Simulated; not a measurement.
# [NbO2Cl2]- (NbCl2O2−): single points with varied inputs

Aim: run [NbO2Cl2]- (NbCl2O2−) under a spread of inputs, and see what each costs and gives.

Computed with an electronic-structure code, Gaussian basis. Level: the settings change from run to run.

1 further run of the same task is left out (set aside as unsound or not needed). Runs told in other sessions of the task aren't counted.

## 1. The geometry

An earlier PBE0-D4/def2-SVPD relaxation fixed the geometry. Nb takes a core potential in def2 sets; no spin-orbit term is included.

5 atoms, charge -1, spin multiplicity 1.

Atoms are counted from 1 here; the program's logs count them from 0.

Bond lengths: Nb1–O2 1.727 Å, Nb1–O3 1.727 Å, Nb1–Cl4 2.406 Å, Nb1–Cl5 2.406 Å. Angles: O2–Nb1–O3 106.9°, O2–Nb1–Cl4 109.8°, O2–Nb1–Cl5 109.8°, O3–Nb1–Cl4 109.8°, O3–Nb1–Cl5 109.8°, Cl4–Nb1–Cl5 110.7°.

## 2. PBE0/def2-TZVPP

in.yaml reads:

```yaml
crystal:
  periodic: [false, false, false]
  atoms:
    - {symbol: Nb, position_ang: [0.111567, -0.000158, 0.078145]}
    - {symbol: O, position_ang: [0.157728, -0.014903, 1.803993]}
    - {symbol: O, position_ang: [1.749352, 0.008537, -0.468172]}
    - {symbol: Cl, position_ang: [-1.015530, 1.981625, -0.689648]}
    - {symbol: Cl, position_ang: [-1.003117, -1.975101, -0.724318]}
basis:
  gaussian: {orbitals: def2-TZVPP}
total_charge: -1
hamiltonian: {xc: {name: PBE0}}
scf: {omitted_lower_state_checks: [starts]}
output: {forces: true}
```

Started as:

```
$ dft run in.yaml --threads 4 --pin off --events-out ev --progress --plain --max-ram 3916MiB
```

What it wrote:

```text
Functional definition: PBE0
  name "PBE0"
  cite "Adamo & Barone, J. Chem. Phys. 110, 6158 (1999) doi:10.1063/1.478522"
  cite "Perdew, Burke & Ernzerhof, Phys. Rev. Lett. 77, 3865 (1996) doi:10.1103/PhysRevLett.77.3865"
  parent pbe
  parameter a = 0.25
  parameter kappa = 0.804
  parameter beta = 0.06672455060314922
  exchange = (1 - a)*pbe_x(kappa = kappa, mu = beta*pi^2/3) + a*exact_x
  correlation = pbe_c(beta = beta)
these checks for a lower state are left out or cut short: starts
1329 factors; their error is unknown
mean field evaluation 1: about -30679.5869 eV, gradient 7.3e1 eV
mean field evaluation 2: about -30498.6512 eV, gradient 3.1e2 eV
mean field evaluation 4: about -30689.1147 eV, gradient 8.9e0 eV
mean field evaluation 8: about -30689.2832 eV, gradient 1.2e-1 eV
mean field evaluation 16: about -30689.3849 eV, gradient 4.7e-4 eV
mean field -30689.38493256 eV, -1127.8140942595 hartree, gradient 1.8e-5 eV, S^2 0.000000; 0 other end points of the search recorded, 0 dependent functions left out
the calculation of the forces begins
reference -30689.38498660 eV, -1127.8140962454 hartree; 32, 32 occupied and 170, 170 virtual orbitals, 1329 factors
Total energy: -30689.38498660 eV, -1127.8140962454 hartree
Atom 0 at     0.111567    -0.000158     0.078145 Å, force     0.071585    -0.002302     0.050421 eV/Å
Atom 1 at     0.157728    -0.014903     1.803993 Å, force    -0.012622     0.001461    -0.187852 eV/Å
Atom 2 at     1.749352     0.008537    -0.468172 Å, force    -0.180613     0.001169     0.052242 eV/Å
Atom 3 at    -1.015530     1.981625    -0.689648 Å, force     0.062014    -0.111735     0.041269 eV/Å
Atom 4 at    -1.003117    -1.975101    -0.724318 Å, force     0.059636     0.111407     0.043920 eV/Å
Dipole moment:    -0.278754     0.001217    -0.195266 e Å
Checks for a lower state left out: starts
```

Wall time 3.5 s (4 threads of Arm Neoverse V1, shared host); peak memory 0.56 GiB.

Largest force 0.188 eV/Å.

## 3. RPBE/cc-pVTZ-DK

This run has atoms shaken by 0.03 Å, a grid of angular degree 47, D3(BJ) dispersion.

in.yaml reads:

```yaml
crystal:
  periodic: [false, false, false]
  atoms:
    - {symbol: Nb, position_ang: [0.062750, 0.011618, 0.077692]}
    - {symbol: O, position_ang: [0.174082, -0.010628, 1.810599]}
    - {symbol: O, position_ang: [1.731372, 0.037749, -0.462712]}
    - {symbol: Cl, position_ang: [-1.013264, 2.000167, -0.634499]}
    - {symbol: Cl, position_ang: [-1.027980, -2.017777, -0.712019]}
basis:
  gaussian: {orbitals: cc-pVTZ-DK, final_grid: {core_spheres: 20, valence_spheres: 16, degree: 47}}
total_charge: -1
hamiltonian: {xc: {name: RPBE}, dispersion: d3bj}
scf: {omitted_lower_state_checks: [starts]}
```

Launched as before.

What it wrote:

```text
Functional definition: RPBE
  name "RPBE"
  cite "Hammer, Hansen & Nørskov, Phys. Rev. B 59, 7413 (1999) doi:10.1103/PhysRevB.59.7413"
  cite "Perdew, Burke & Ernzerhof, Phys. Rev. Lett. 77, 3865 (1996) doi:10.1103/PhysRevLett.77.3865"
  parameter kappa = 0.804
  parameter beta = 0.06672455060314922
  exchange = rpbe_x(kappa = kappa, mu = beta*pi^2/3)
  correlation = pbe_c(beta = beta)
these checks for a lower state are left out or cut short: starts
1444 factors; their error is unknown
mean field evaluation 1: about -133151.4129 eV, gradient 7.2e1 eV
mean field evaluation 2: about -132815.6137 eV, gradient 3.6e2 eV
mean field evaluation 4: about -133159.6279 eV, gradient 1.5e1 eV
mean field evaluation 8: about -133160.1424 eV, gradient 6.7e-1 eV
mean field evaluation 16: about -133160.1074 eV, gradient 1.5e-4 eV
mean field -133160.10743124 eV, -4893.5436889356 hartree, gradient 1.2e-5 eV, S^2 0.000000; 0 other end points of the search recorded, 0 dependent functions left out
reference -133160.10749851 eV, -4893.5436914076 hartree; 46, 46 occupied and 159, 159 virtual orbitals, 1444 factors
Total energy: -133161.46147581 eV, -4893.5934491555 hartree
Relativity: scalar
Checks for a lower state left out: starts
```

Wall time 5.5 s (4 threads of Arm Neoverse V1, shared host).

## 4. r2SCAN/def2-SVPD

This run has charge 0, multiplicity 2, D3(BJ) dispersion.

in.yaml reads:

```yaml
crystal:
  periodic: [false, false, false]
  atoms:
    - {symbol: Nb, position_ang: [0.111567, -0.000158, 0.078145]}
    - {symbol: O, position_ang: [0.157728, -0.014903, 1.803993]}
    - {symbol: O, position_ang: [1.749352, 0.008537, -0.468172]}
    - {symbol: Cl, position_ang: [-1.015530, 1.981625, -0.689648]}
    - {symbol: Cl, position_ang: [-1.003117, -1.975101, -0.724318]}
basis:
  gaussian: {orbitals: def2-SVPD}
magnetization: {spin_polarized: true, initial_magnetization: 1}
hamiltonian: {xc: {name: r2SCAN}, dispersion: d3bj}
scf: {omitted_lower_state_checks: [starts]}
```

Launched as before.

What it wrote:

```text
Warning: the engine holds no damping parameters fitted to this dispersion correction and functional, so the run takes those fitted to r2scan beside the three-body term, which d3bj leaves out (hamiltonian.dispersion, under Limitations)
Functional definition: r2SCAN
  name "r2SCAN"
  cite "Furness, Kaplan, Ning, Perdew & Sun, J. Phys. Chem. Lett. 11, 8208 (2020) doi:10.1021/acs.jpclett.0c02405"
  cite "Furness, Kaplan, Ning, Perdew & Sun, J. Phys. Chem. Lett. 11, 9248 (2020) doi:10.1021/acs.jpclett.0c03077"
  parent r2scan
  parameter k0 = 0.174
  parameter k1 = 0.065
  parameter a1 = 4.9479
  exchange = r2scan_x(k0 = k0, k1 = k1, a1 = a1)
  correlation = r2scan_c
these checks for a lower state are left out or cut short: starts
1199 factors; their error is unknown
mean field evaluation 1: about -30660.6207 eV, gradient 7.0e1 eV
mean field evaluation 2: about -30277.3501 eV, gradient 2.4e2 eV
mean field evaluation 4: about -30660.2068 eV, gradient 6.1e1 eV
mean field evaluation 8: about -30681.2462 eV, gradient 1.4e0 eV
mean field evaluation 16: about -30681.2133 eV, gradient 3.6e-3 eV
mean field -30681.21332327 eV, -1127.5137931570 hartree, gradient 3.3e-6 eV, S^2 0.778167; 0 other end points of the search recorded, 0 dependent functions left out
reference -30681.21335531 eV, -1127.5137943344 hartree; 32, 31 occupied and 102, 103 virtual orbitals, 1199 factors
Total energy: -30681.25711803 eV, -1127.5154025846 hartree
Checks for a lower state left out: starts
```

Run time: 8.5 s. Hardware: 4 threads of Arm Neoverse V1, shared host.

⟨S²⟩ 0.778.

## 5. The runs in one table

```csv
level,charge,multiplicity,geometry,functions,energy (eV),time
PBE0/def2-TZVPP,-1,1,relaxed,202,-30689.385,3.5 s
RPBE/cc-pVTZ-DK,-1,1,shaken,205,-133161.461,5.5 s
r2SCAN/def2-SVPD,0,2,relaxed,134,-30681.257,8.5 s
```

## 6. Summary of results

| quantity | value |
| --- | --- |
| runs | 3 |
| quickest | PBE0/def2-TZVPP, 3.5 s |
| slowest | r2SCAN/def2-SVPD, 8.5 s |

In words: The runs differ in state or geometry as well as level, so their energies can't be set against each other. Run time spans a factor of 2, from PBE0/def2-TZVPP to r2SCAN/def2-SVPD. The jobs differ in tasks and options as well as level. At the PBE0-D4/def2-SVPD geometry and in the same state, the sound runs without point charges leave forces up to 0.19 eV/Å (PBE0/def2-TZVPP).
